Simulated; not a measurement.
# FeB2W2: one candidate structure, part 2 of 3

Aim: relax FeB2W2 from this start, structure listed in a database for this formula (Immm, No. 71), and see where it ends.

DFT PBE, scalar-relativistic, plane waves, PAW.

## 4. Full relaxation

input.yaml reads:

```yaml
crystal:
  lattice:
    - [-1.5849781949, 2.2901858487, 3.5692178052]
    - [1.5849781949, -2.2901858487, 3.5692178052]
    - [1.5849781949, 2.2901858487, -3.5692178052]
  atoms:
    - { symbol: Fe, position: [0.0, 0.0, 0.0] }
    - { symbol: B, position: [0.7050799095, 0.5, 0.2050799095] }
    - { symbol: B, position: [0.2949200905, 0.5, 0.7949200905] }
    - { symbol: W, position: [0.7027083249, 0.2027083249, 0.5] }
    - { symbol: W, position: [0.2972916751, 0.7972916751, 0.5] }
basis:
  ecutwfc: 420
kpoints:
  mp_grid: { grid: [14, 14, 14] }
hamiltonian:
  xc: pbe
scf:
  occupations: { method: gaussian, width: 0.1 }
output:
  forces: true
  stress: true
  eigenvalues: true
relax:
  adjacent_minimum: "off"
  f_tol: 0.01
  max_steps: 80
  cell: { stress_tol: 0.05 }
```

Run with:

```sh
$ dft run input.yaml --threads 1 --pin off --max-ram 2560MiB --backend cpu --events-out ev --progress --plain --runs-dir out
```

What it wrote:

```text
Warning: RAYON_NUM_THREADS=1 ignored (pool sized by the plan → 1); use --threads N
Engine: dft, aarch64-unknown-linux-gnu
Pseudopotentials: kind: paw
Pseudopotential: Fe, paw, valence charge 16, recommended cutoff 420 eV (normal), Fe.paw
Pseudopotential: B, paw, valence charge 3, recommended cutoff 420 eV (normal), B.paw
Pseudopotential: W, paw, valence charge 14, recommended cutoff 420 eV (normal), W.paw
Functional definition: PBE
  parameter kappa = 0.804
  parameter beta = 0.06672455060314922
  exchange = pbe_x(kappa = kappa, mu = beta*pi^2/3)
  correlation = pbe_c(beta = beta)
Crystal: 5 atoms, lattice volume = 51.824 Å³
Basis set: ecut = 420 eV, 1017 PW (Γ), exchange–correlation on 64×64×64 points (8 copies of the dense FFT grid, shifted against one another)
Bands: 30, of which v1, the nominal top of the filled ones, is band 25 counted from 1 (24 counted from 0)
Symmetry: 8 space group operations
Space group: Immm (ITA 71), of the structure as read, at distance tolerance 3.7e-5 Å
k-points: 428 of 2744
Non-local potential: Fe, projectors of the file, l = 0: 3, l = 1: 2, l = 2: 3, l = 3: 1
Non-local potential: B, projectors of the file, l = 0: 2, l = 1: 2, l = 2: 1
Non-local potential: W, projectors of the file, l = 0: 3, l = 1: 2, l = 2: 2, l = 3: 1
PAW form: soft (Blöchl's): semilocal exchange-correlation on the pseudo side does not see the compensation charge
PAW one-centre angular grid: Fe, 590 points (default); XC on 64 Gauss nodes
PAW one-centre angular grid: B, 110 points (default); XC on 64 Gauss nodes
PAW one-centre angular grid: W, 590 points (default); XC on 64 Gauss nodes
Initial density: superposition of atomic densities (neutral atoms: chi_scale 0, normalization atom), corrected by the library's trained network
Initial wavefunctions: pseudopotential atomic-orbital guess
Functional: x = pbe(κ = 0.804, μ = 0.2195149727645171), c = pbe(β = 0.06672455060314922)
SCF iter   1: F=—  HF=-25564.137479 eV  |F-HF|=—  |Δ(HF+E_count)|=         —  Δρ=6.19e-3  dr2=4.54e-3  ethr=1.77e-3  ⟨swp⟩=5.3  Hψ=48017  notcnv=0
preconditioner: auto → Kerker (q_TF=auto, 2.712 Å⁻¹)  [metal: Δε(μ)=0.003 eV  Ē_g=6.106 eV  σ=0.100 eV  W_gap=0.02  n_scr=14 (ndim 8)  ℏωp=26.3 eV  f_vac=0.000  D(μ)=2.54/eV (n_scr^D=20)]
SCF iter   2: F=—  HF=-25564.137330 eV  |F-HF|=—  |Δ(HF+E_count)|=   1.49e-4  Δρ=3.22e-3  dr2=1.46e-3  ethr=9.09e-6  ⟨swp⟩=1.4  Hψ=17394  notcnv=0
SCF iter   3: F=—  HF=-25564.137320 eV  |F-HF|=—  |Δ(HF+E_count)|=   1.03e-5  Δρ=3.97e-4  dr2=3.72e-5  ethr=2.91e-6  ⟨swp⟩=1.1  Hψ=12947  notcnv=0
SCF iter   4: F=—  HF=-25564.137312 eV  |F-HF|=—  |Δ(HF+E_count)|=   8.09e-6  Δρ=1.18e-4  dr2=4.59e-6  ethr=7.43e-8  ⟨swp⟩=2.5  Hψ=18806  notcnv=0
iter 5 did not close the SCF: its close was put off for the readings that it lacked (scf_convergence_deferred on its scf_iter line)
SCF iter   5: F=-25564.137311 eV  HF=-25564.137311 eV  |F-HF|=4.67e-8  |Δ(HF+E_count)|=   5.46e-7  Δρ=1.90e-5  dr2=8.20e-8  ethr=9.18e-9  ⟨swp⟩=2.5  Hψ=18018  notcnv=0
SCF iter   6: F=-25564.137311 eV  HF=-25564.137311 eV  |F-HF|=3.25e-8  |Δ(HF+E_count)|=  1.46e-10  Δρ=1.05e-5  dr2=4.63e-8  ethr=1.64e-10  ⟨swp⟩=3.7  Hψ=51378  notcnv=0
SCF 1 converged in 6 iterations: F = -25564.137311 eV  dr2 = 4.63e-8
relax step   1: F+E_penalty+E_count = -25564.13731105 eV  Δ(F+E_penalty+E_count) = +0.000e0 eV  max|allowed force component| = 2.925e-2 eV/Å  Δτ_max = 0.0000 Å  P = +0.021 GPa  Ω = 51.824 Å³  (6 SCF iters, dr2 threshold 1.00e-7 eV, accepted)
Crystal: 5 atoms, lattice volume = 51.827 Å³
Initial density: handed on by an earlier stage of this run
Initial wavefunctions: those handed on with the density
iter 1 solved again at ethr=8.23e-8 eV; its pass at ethr=3.10e-3 eV (dr2=4.12e-5 eV) is discarded
SCF iter   1: F=—  HF=-25564.137461 eV  |F-HF|=—  |Δ(HF+E_count)|=         —  Δρ=3.42e-4  dr2=4.92e-5  ethr=8.23e-8  ⟨swp⟩=2.9  Hψ=64507  notcnv=0
preconditioner: auto → Kerker (q_TF=auto, 2.712 Å⁻¹)  [metal: Δε(μ)=0.001 eV  Ē_g=6.105 eV  σ=0.100 eV  W_gap=0.00  n_scr=14 (ndim 8)  ℏωp=26.3 eV  f_vac=0.000  D(μ)=2.54/eV (n_scr^D=20)]
SCF iter   2: F=—  HF=-25564.137447 eV  |F-HF|=—  |Δ(HF+E_count)|=   1.42e-5  Δρ=1.91e-4  dr2=1.68e-5  ethr=8.23e-8  ⟨swp⟩=1.0  Hψ=12840  notcnv=0
SCF iter   3: F=—  HF=-25564.137441 eV  |F-HF|=—  |Δ(HF+E_count)|=   5.43e-6  Δρ=2.89e-5  dr2=4.77e-7  ethr=3.36e-8  ⟨swp⟩=2.0  Hψ=17508  notcnv=0
iter 4 did not close the SCF: its close was put off for the readings that it lacked (scf_convergence_deferred on its scf_iter line)
SCF iter   4: F=-25564.137441 eV  HF=-25564.137441 eV  |F-HF|=4.42e-8  |Δ(HF+E_count)|=   1.70e-7  Δρ=1.07e-5  dr2=4.87e-8  ethr=9.53e-10  ⟨swp⟩=2.0  Hψ=18177  notcnv=0
iter 5 did not close the SCF: its close was put off for the readings that it lacked (scf_convergence_deferred on its scf_iter line)
SCF iter   5: F=-25564.137441 eV  HF=-25564.137441 eV  |F-HF|=7.17e-10  |Δ(HF+E_count)|=   7.81e-9  Δρ=1.96e-6  dr2=1.39e-9  ethr=9.74e-11  ⟨swp⟩=2.0  Hψ=17952  notcnv=0
SCF iter   6: F=-25564.137441 eV  HF=-25564.137441 eV  |F-HF|=1.06e-10  |Δ(HF+E_count)|=  1.56e-10  Δρ=5.40e-7  dr2=1.26e-10  ethr=2.77e-12  ⟨swp⟩=1.1  Hψ=32492  notcnv=0
SCF 2 converged in 6 iterations: F = -25564.137441 eV  dr2 = 1.26e-10
relax step   2: F+E_penalty+E_count = -25564.13744094 eV  Δ(F+E_penalty+E_count) = -1.299e-4 eV  max|allowed force component| = 2.205e-2 eV/Å  Δτ_max = 0.0018 Å  P = -0.036 GPa  Ω = 51.827 Å³  energy of the carried Pulay correction = -3.338e-6 eV  (6 SCF iters, dr2 threshold 3.47e-7 eV, accepted)
Crystal: 5 atoms, lattice volume = 51.826 Å³
iter 1 solved again at ethr=1.18e-8 eV; its pass at ethr=3.10e-3 eV (dr2=5.92e-6 eV) is discarded
SCF iter   1: F=—  HF=-25564.137478 eV  |F-HF|=—  |Δ(HF+E_count)|=         —  Δρ=1.30e-4  dr2=6.72e-6  ethr=1.18e-8  ⟨swp⟩=2.1  Hψ=61624  notcnv=0
preconditioner: auto → Kerker (q_TF=auto, 2.712 Å⁻¹)  [metal: Δε(μ)=0.002 eV  Ē_g=6.105 eV  σ=0.100 eV  W_gap=0.01  n_scr=14 (ndim 8)  ℏωp=26.3 eV  f_vac=0.000  D(μ)=2.55/eV (n_scr^D=20)]
SCF iter   2: F=—  HF=-25564.137472 eV  |F-HF|=—  |Δ(HF+E_count)|=   6.34e-6  Δρ=7.09e-5  dr2=2.28e-6  ethr=1.18e-8  ⟨swp⟩=1.0  Hψ=12840  notcnv=0
SCF iter   3: F=—  HF=-25564.137471 eV  |F-HF|=—  |Δ(HF+E_count)|=   5.97e-7  Δρ=1.34e-5  dr2=8.80e-8  ethr=4.57e-9  ⟨swp⟩=2.2  Hψ=17751  notcnv=0
iter 4 did not close the SCF: its close was put off for the readings that it lacked (scf_convergence_deferred on its scf_iter line)
SCF iter   4: F=-25564.137471 eV  HF=-25564.137471 eV  |F-HF|=4.13e-9  |Δ(HF+E_count)|=   2.91e-8  Δρ=4.05e-6  dr2=7.02e-9  ethr=1.76e-10  ⟨swp⟩=2.0  Hψ=17369  notcnv=0
iter 5 did not close the SCF: its close was put off for the readings that it lacked (scf_convergence_deferred on its scf_iter line)
SCF iter   5: F=-25564.137471 eV  HF=-25564.137471 eV  |F-HF|=4.73e-11  |Δ(HF+E_count)|=   1.95e-9  Δρ=7.00e-7  dr2=1.51e-10  ethr=1.40e-11  ⟨swp⟩=2.0  Hψ=18377  notcnv=0
SCF iter   6: F=-25564.137471 eV  HF=-25564.137471 eV  |F-HF|=7.28e-12  |Δ(HF+E_count)|=  1.46e-11  Δρ=1.92e-7  dr2=1.05e-11  ethr=1.00e-12  ⟨swp⟩=1.8  Hψ=30500  notcnv=0
SCF 3 converged in 6 iterations: F = -25564.137471 eV  dr2 = 1.05e-11
relax step   3: F+E_penalty+E_count = -25564.13747136 eV  Δ(F+E_penalty+E_count) = -3.042e-5 eV  max|allowed force component| = 7.768e-3 eV/Å  Δτ_max = 0.0009 Å  P = -0.019 GPa  Ω = 51.826 Å³  energy of the carried Pulay correction = -2.656e-6 eV  (6 SCF iters, dr2 threshold 3.04e-8 eV, accepted)
Initial wavefunctions: pseudopotential atomic-orbital guess (no wavefunctions were taken with the density)
iter 1 solved again at ethr=1.35e-7 eV; its pass at ethr=3.10e-3 eV (dr2=6.73e-5 eV) is discarded
SCF iter   1: F=—  HF=-25564.137475 eV  |F-HF|=—  |Δ(HF+E_count)|=         —  Δρ=4.33e-6  dr2=1.40e-9  ethr=1.35e-7  ⟨swp⟩=3.6  Hψ=79417  notcnv=0
eigensolver tolerance schedule: the retry pair's looser diagonalisation over-reported the residual by 47940.36 of it (diagonalisation noise at an unbounded share of the residual, at the tolerance the schedule requests for it); recorded, not acted on — ethr = c·dr2/N_el stays at c = 1.0e-1
SCF iter   2: F=—  HF=-25564.137469 eV  |F-HF|=—  |Δ(HF+E_count)|=   6.15e-6  Δρ=2.39e-6  dr2=3.95e-10  ethr=2.81e-12  ⟨swp⟩=4.0  Hψ=34942  notcnv=0
iter 3 did not close the SCF: its close was put off for the readings that it lacked (scf_convergence_deferred on its scf_iter line)
SCF iter   3: F=-25564.137469 eV  HF=-25564.137469 eV  |F-HF|=3.64e-11  |Δ(HF+E_count)|=  6.11e-10  Δρ=6.84e-7  dr2=4.16e-11  ethr=1.00e-12  ⟨swp⟩=2.8  Hψ=22041  notcnv=0
iter 4 did not close the SCF: its close was put off for the readings that it lacked (scf_convergence_deferred on its scf_iter line)
SCF iter   4: F=-25564.137469 eV  HF=-25564.137469 eV  |F-HF|=1.09e-11  |Δ(HF+E_count)|=  5.82e-11  Δρ=8.17e-8  dr2=1.82e-12  ethr=1.00e-12  ⟨swp⟩=1.0  Hψ=12840  notcnv=0
iter 5 did not close the SCF: its close was put off for the readings that it lacked (scf_convergence_deferred on its scf_iter line)
SCF iter   5: F=-25564.137469 eV  HF=-25564.137469 eV  |F-HF|=0.00e0  |Δ(HF+E_count)|=  7.28e-12  Δρ=2.98e-8  dr2=2.34e-13  ethr=1.00e-12  ⟨swp⟩=1.0  Hψ=12840  notcnv=0
iter 6 did not close the SCF: its close was put off for the readings that it lacked (scf_convergence_deferred on its scf_iter line)
SCF iter   6: F=-25564.137469 eV  HF=-25564.137469 eV  |F-HF|=0.00e0  |Δ(HF+E_count)|=    0.00e0  Δρ=8.64e-9  dr2=2.86e-14  ethr=1.00e-12  ⟨swp⟩=1.0  Hψ=12840  notcnv=0
SCF iter   7: F=-25564.137469 eV  HF=-25564.137469 eV  |F-HF|=1.09e-11  |Δ(HF+E_count)|=    0.00e0  Δρ=1.75e-9  dr2=9.63e-16  ethr=1.00e-12  ⟨swp⟩=1.0  Hψ=27404  notcnv=0
SCF 4 converged in 7 iterations: F = -25564.137469 eV  dr2 = 9.63e-16
relax step   4: F+E_penalty+E_count = -25564.13746912 eV  Δ(F+E_penalty+E_count) = +2.235e-6 eV  max|allowed force component| = 7.734e-3 eV/Å  Δτ_max = 0.0000 Å  P = -0.019 GPa  Ω = 51.826 Å³  stress off target by 5.23e-2 GPa  SCF on the basis re-selected at this cell (its energy is not comparable with the rows above)  (7 SCF iters)
basis re-selected at this cell: Δ(F+E_penalty+E_count) = +2.235e-6 eV, ΔP = -0.000 GPa vs the last step (what re-selecting the basis moved, of the pressure what is left beyond the Pulay correction that the steps carried, after the strain that the cell walked since its last selection, with what the two solves' SCF thresholds leave and, on support functions, any second-order correction that the steps lacked; it is no measure of the basis error at this ecutwfc). This SCF's stress stands 5.23e-2 GPa from its target on what of the cell is left free (relax.cell.stress_tol is 5.00e-2 GPa) and its largest allowed force component is 7.73e-3 eV/Å (relax.f_tol is 1.00e-2 eV/Å): not within both, so this SCF does not close the relaxation
Crystal: 5 atoms, lattice volume = 51.821 Å³
iter 1 solved again at ethr=3.25e-8 eV; its pass at ethr=3.10e-3 eV (dr2=1.62e-5 eV) is discarded
SCF iter   1: F=—  HF=-25564.137488 eV  |F-HF|=—  |Δ(HF+E_count)|=         —  Δρ=1.29e-4  dr2=1.62e-5  ethr=3.25e-8  ⟨swp⟩=2.3  Hψ=58907  notcnv=0
SCF iter   2: F=—  HF=-25564.137484 eV  |F-HF|=—  |Δ(HF+E_count)|=   4.42e-6  Δρ=7.18e-5  dr2=5.69e-6  ethr=3.24e-8  ⟨swp⟩=1.0  Hψ=12840  notcnv=0
SCF iter   3: F=—  HF=-25564.137479 eV  |F-HF|=—  |Δ(HF+E_count)|=   4.17e-6  Δρ=1.21e-5  dr2=1.35e-7  ethr=1.14e-8  ⟨swp⟩=2.0  Hψ=16726  notcnv=0
SCF iter   4: F=—  HF=-25564.137479 eV  |F-HF|=—  |Δ(HF+E_count)|=   2.93e-8  Δρ=4.58e-6  dr2=7.77e-9  ethr=2.69e-10  ⟨swp⟩=2.0  Hψ=17693  notcnv=0
iter 5 did not close the SCF: its close was put off for the readings that it lacked (scf_convergence_deferred on its scf_iter line)
SCF iter   5: F=-25564.137479 eV  HF=-25564.137479 eV  |F-HF|=9.46e-11  |Δ(HF+E_count)|=  9.17e-10  Δρ=6.13e-7  dr2=1.92e-10  ethr=1.55e-11  ⟨swp⟩=2.0  Hψ=18070  notcnv=0
SCF iter   6: F=-25564.137479 eV  HF=-25564.137479 eV  |F-HF|=5.09e-11  |Δ(HF+E_count)|=  1.09e-11  Δρ=3.23e-7  dr2=5.31e-11  ethr=1.00e-12  ⟨swp⟩=2.0  Hψ=39175  notcnv=0
SCF 5 converged in 6 iterations: F = -25564.137479 eV  dr2 = 5.31e-11
relax step   5: F+E_penalty+E_count = -25564.13747946 eV  Δ(F+E_penalty+E_count) = -1.034e-5 eV  max|allowed force component| = 9.672e-4 eV/Å  Δτ_max = 0.0006 Å  P = +0.016 GPa  Ω = 51.821 Å³  energy of the carried Pulay correction = +4.977e-6 eV  (6 SCF iters, dr2 threshold 6.83e-9 eV, accepted)
iter 1 solved again at ethr=1.33e-7 eV; its pass at ethr=3.10e-3 eV (dr2=6.67e-5 eV) is discarded
SCF iter   1: F=—  HF=-25564.137481 eV  |F-HF|=—  |Δ(HF+E_count)|=         —  Δρ=1.41e-6  dr2=4.84e-10  ethr=1.33e-7  ⟨swp⟩=3.6  Hψ=79383  notcnv=0
eigensolver tolerance schedule: the retry pair's looser diagonalisation over-reported the residual by 137848.40 of it (diagonalisation noise at an unbounded share of the residual, at the tolerance the schedule requests for it); recorded, not acted on — ethr = c·dr2/N_el stays at c = 1.0e-1
preconditioner: auto → Kerker (q_TF=auto, 2.712 Å⁻¹)  [metal: Δε(μ)=0.002 eV  Ē_g=6.106 eV  σ=0.100 eV  W_gap=0.01  n_scr=14 (ndim 8)  ℏωp=26.3 eV  f_vac=0.000  D(μ)=2.54/eV (n_scr^D=20)]
SCF iter   2: F=—  HF=-25564.137475 eV  |F-HF|=—  |Δ(HF+E_count)|=   6.27e-6  Δρ=5.06e-7  dr2=6.46e-11  ethr=1.00e-12  ⟨swp⟩=4.1  Hψ=36742  notcnv=0
iter 3 did not close the SCF: its close was put off for the readings that it lacked (scf_convergence_deferred on its scf_iter line)
SCF iter   3: F=-25564.137475 eV  HF=-25564.137475 eV  |F-HF|=0.00e0  |Δ(HF+E_count)|=  7.28e-12  Δρ=3.11e-7  dr2=2.39e-11  ethr=1.00e-12  ⟨swp⟩=1.0  Hψ=12840  notcnv=0
iter 4 did not close the SCF: its close was put off for the readings that it lacked (scf_convergence_deferred on its scf_iter line)
SCF iter   4: F=-25564.137475 eV  HF=-25564.137475 eV  |F-HF|=1.82e-11  |Δ(HF+E_count)|=  1.82e-11  Δρ=4.10e-8  dr2=7.02e-13  ethr=1.00e-12  ⟨swp⟩=1.0  Hψ=12840  notcnv=0
iter 5 did not close the SCF: its close was put off for the readings that it lacked (scf_convergence_deferred on its scf_iter line)
SCF iter   5: F=-25564.137475 eV  HF=-25564.137475 eV  |F-HF|=0.00e0  |Δ(HF+E_count)|=  2.18e-11  Δρ=1.60e-8  dr2=1.50e-13  ethr=1.00e-12  ⟨swp⟩=1.0  Hψ=12840  notcnv=0
iter 6 did not close the SCF: its close was put off for the readings that it lacked (scf_convergence_deferred on its scf_iter line)
SCF iter   6: F=-25564.137475 eV  HF=-25564.137475 eV  |F-HF|=0.00e0  |Δ(HF+E_count)|=  7.28e-12  Δρ=1.16e-8  dr2=4.83e-14  ethr=1.00e-12  ⟨swp⟩=1.0  Hψ=12840  notcnv=0
SCF iter   7: F=-25564.137475 eV  HF=-25564.137475 eV  |F-HF|=7.28e-12  |Δ(HF+E_count)|=  7.28e-12  Δρ=3.77e-9  dr2=3.28e-15  ethr=1.00e-12  ⟨swp⟩=1.4  Hψ=27869  notcnv=0
SCF 6 converged in 7 iterations: F = -25564.137475 eV  dr2 = 3.28e-15
relax step   6: F+E_penalty+E_count = -25564.13747473 eV  Δ(F+E_penalty+E_count) = +4.726e-6 eV  max|allowed force component| = 9.648e-4 eV/Å  Δτ_max = 0.0000 Å  P = +0.016 GPa  Ω = 51.821 Å³  stress off target by 1.97e-2 GPa  SCF on the basis re-selected at this cell (its energy is not comparable with the rows above)  (7 SCF iters)
basis re-selected at this cell: Δ(F+E_penalty+E_count) = +4.726e-6 eV, ΔP = -0.000 GPa vs the last step (what re-selecting the basis moved, of the pressure what is left beyond the Pulay correction that the steps carried, after the strain that the cell walked since its last selection, with what the two solves' SCF thresholds leave and, on support functions, any second-order correction that the steps lacked; it is no measure of the basis error at this ecutwfc). This SCF's stress stands 1.97e-2 GPa from its target on what of the cell is left free (relax.cell.stress_tol is 5.00e-2 GPa) and its largest allowed force component is 9.65e-4 eV/Å (relax.f_tol is 1.00e-2 eV/Å): within both
SCF converged after 7 iterations
Free energy (F): -25564.137475 eV
Harris-Foulkes:  -25564.137475 eV  (|F-HF|=7.28e-12)
Internal energy: -25564.124752 eV  (E = F + TS)
E sigma→0 (E₀):  -25564.131113 eV
Entropy (-TS):   -0.012723 eV (-2.545 meV/atom)
Fermi energy:    21.115942 eV
--- Per-component energies (eV) ---
  E_band       = -304.094190
  E_kinetic    = 1358.878853
  E_local      = -3620.606862  (includes V_loc(G=0)·N_el)
  E_nonlocal   = 233.945639
  E_hartree    = 1492.816575
  E_xc         = -721.066553
  E_vxc        = -712.488417  (∫ρ·V_xc dr)
  E_paw        = -18645.191681  (= ΣΔE_a)
  E_vpaw       = -549.457241  (= ΣTr[D̂ρ^β])
  E_aug_tail   = 0.000691  (compensation charges beyond the density's cutoff)
  E_ewald      = -5662.901413
  E_smearing   = -0.012723  (= −TS)
  E_closure    = 0.000000  (closes the sum)
  Σ components = -25564.137475   (vs F -25564.137475, Δ=0.00e0)
--- Forces (eV/Å), atoms counted from 1 ---
  atom   1  Fe     0.00000000    -0.00000000     0.00000000
  atom   2  B     -0.00000000    -0.00096483    -0.00000000
  atom   3  B      0.00000000     0.00096483     0.00000000
  atom   4  W      0.00000000     0.00000000    -0.00029308
  atom   5  W     -0.00000000    -0.00000000     0.00029308
  max |Σ_I F_I| component: 2.78e-17 eV/Å
--- Stress (GPa, compression-positive) ---
        0.019730      -0.000000       0.000000
       -0.000000       0.018187       0.000000
        0.000000       0.000000       0.009169
  P = ⅓ Tr σ = 0.0157 GPa (0.157 kbar)
--- Band table (eV; the first three rows and the last of 428) ---
  k-point 0: bands = ["-65.7400", "-53.1524", "-53.0698", "-31.9872", "-31.7985", "-31.7321", "-17.7036", "-17.5831", "-17.3748", "-17.3481", "-17.1373", "-17.0253", "8.3540", "13.7521", "15.1807", "15.4206", "16.3748", "16.7457", "16.8689", "18.0992", "18.5756", "18.9196", "19.3382", "20.5294", "20.8405", "21.3369", "23.4682", "23.9067", "24.4542", "24.8616"]
  k-point 1: bands = ["-65.7399", "-53.1503", "-53.0710", "-31.9871", "-31.7984", "-31.7334", "-17.6879", "-17.5850", "-17.3899", "-17.3332", "-17.1577", "-17.0395", "8.4774", "13.5912", "15.3255", "15.5283", "16.1737", "16.7869", "17.0371", "17.9704", "18.5070", "19.0441", "19.3057", "20.5606", "20.8372", "21.1884", "23.4674", "23.8089", "24.2364", "25.1970"]
  k-point 2: bands = ["-65.7397", "-53.1444", "-53.0744", "-31.9868", "-31.7981", "-31.7368", "-17.6502", "-17.5906", "-17.4105", "-17.3061", "-17.2274", "-17.0661", "8.8319", "13.2578", "15.3987", "15.8201", "16.1771", "16.9200", "17.1940", "17.6040", "18.3045", "19.2041", "19.2734", "20.6091", "20.9068", "20.9611", "23.3437", "23.5895", "24.0695", "25.5042"]
  k-point 427: bands = ["-65.7399", "-53.1371", "-53.0853", "-31.9879", "-31.7964", "-31.7324", "-17.7315", "-17.6592", "-17.4076", "-17.2882", "-17.1045", "-16.9958", "10.4616", "12.6747", "13.3798", "15.8853", "16.3656", "16.5357", "18.1726", "18.4920", "18.7962", "19.1347", "19.4605", "20.2493", "20.9028", "21.2717", "21.5372", "21.5878", "23.0956", "23.3893"]
--- Relaxed structure (4 steps of the walk, 4 accepted, 2 SCFs on fresh bases) ---
  F+E_penalty+E_count = -25564.13747473 eV   max|allowed force component| = 9.648e-4 eV/Å   (the final SCF, on the basis selected at the relaxed cell)
  cell:  # Å, volume = 51.8207 Å³
    - [-1.5831343071871857, 2.2924865866107518, 3.5695907007068364]
    - [1.5831343071871857, -2.2924865866107518, 3.5695907007068364]
    - [1.5831343071871857, 2.2924865866107518, -3.5695907007068364]
  atoms:
    - { symbol: Fe, position: [1.0809415958476324e-20, 6.0752928605585705e-21, 4.734123097917754e-21] }
    - { symbol: B, position: [0.7052599238883817, 0.5, 0.20525992388838157] }
    - { symbol: B, position: [0.29474007611161845, 0.49999999999999994, 0.7947400761116183] }
    - { symbol: W, position: [0.7028301055512882, 0.20283010555128825, 0.49999999999999994] }
    - { symbol: W, position: [0.2971698944487117, 0.7971698944487117, 0.49999999999999994] }
```

It took 3.3 min on 1 thread of Arm Neoverse V2, shared host; peak memory 0.77 GiB.

The steps of the relaxation:

```csv
step,E - E(step 1) (eV/cell),largest force component (eV/Å),pressure (GPa),volume (Å³)
1,0.0000,0.0292,0.02,51.82
2,-0.0001,0.0220,-0.04,51.83
3,-0.0002,0.0078,-0.02,51.83
4,-0.0002,0.0077,-0.02,51.83
5,-0.0002,0.0010,0.02,51.82
6,-0.0002,0.0010,0.02,51.82
```

Step 1 is the start. Steps 4, 6 each repeat the geometry before them on a plane-wave basis chosen anew, so the energy can jump there without any move.

Lengths and angles in the start's conventional setting:

|  | before | after | change |
| --- | --- | --- | --- |
| a (Å) | 3.170 | 3.166 | -0.1 % |
| b (Å) | 4.580 | 4.585 | +0.1 % |
| c (Å) | 7.138 | 7.139 | 0.0 % |
| volume (Å³/atom) | 10.36 | 10.36 | 0.0 % |
| shortest distance (Å) | 1.879 | 1.882 | +0.2 % |
| space group (0.01 Å) | Immm | Immm | same |

Forces and stress were held to the start's 8 operations: a distortion of lower symmetry was not tested.

(Part 2 of 3 ends here.)
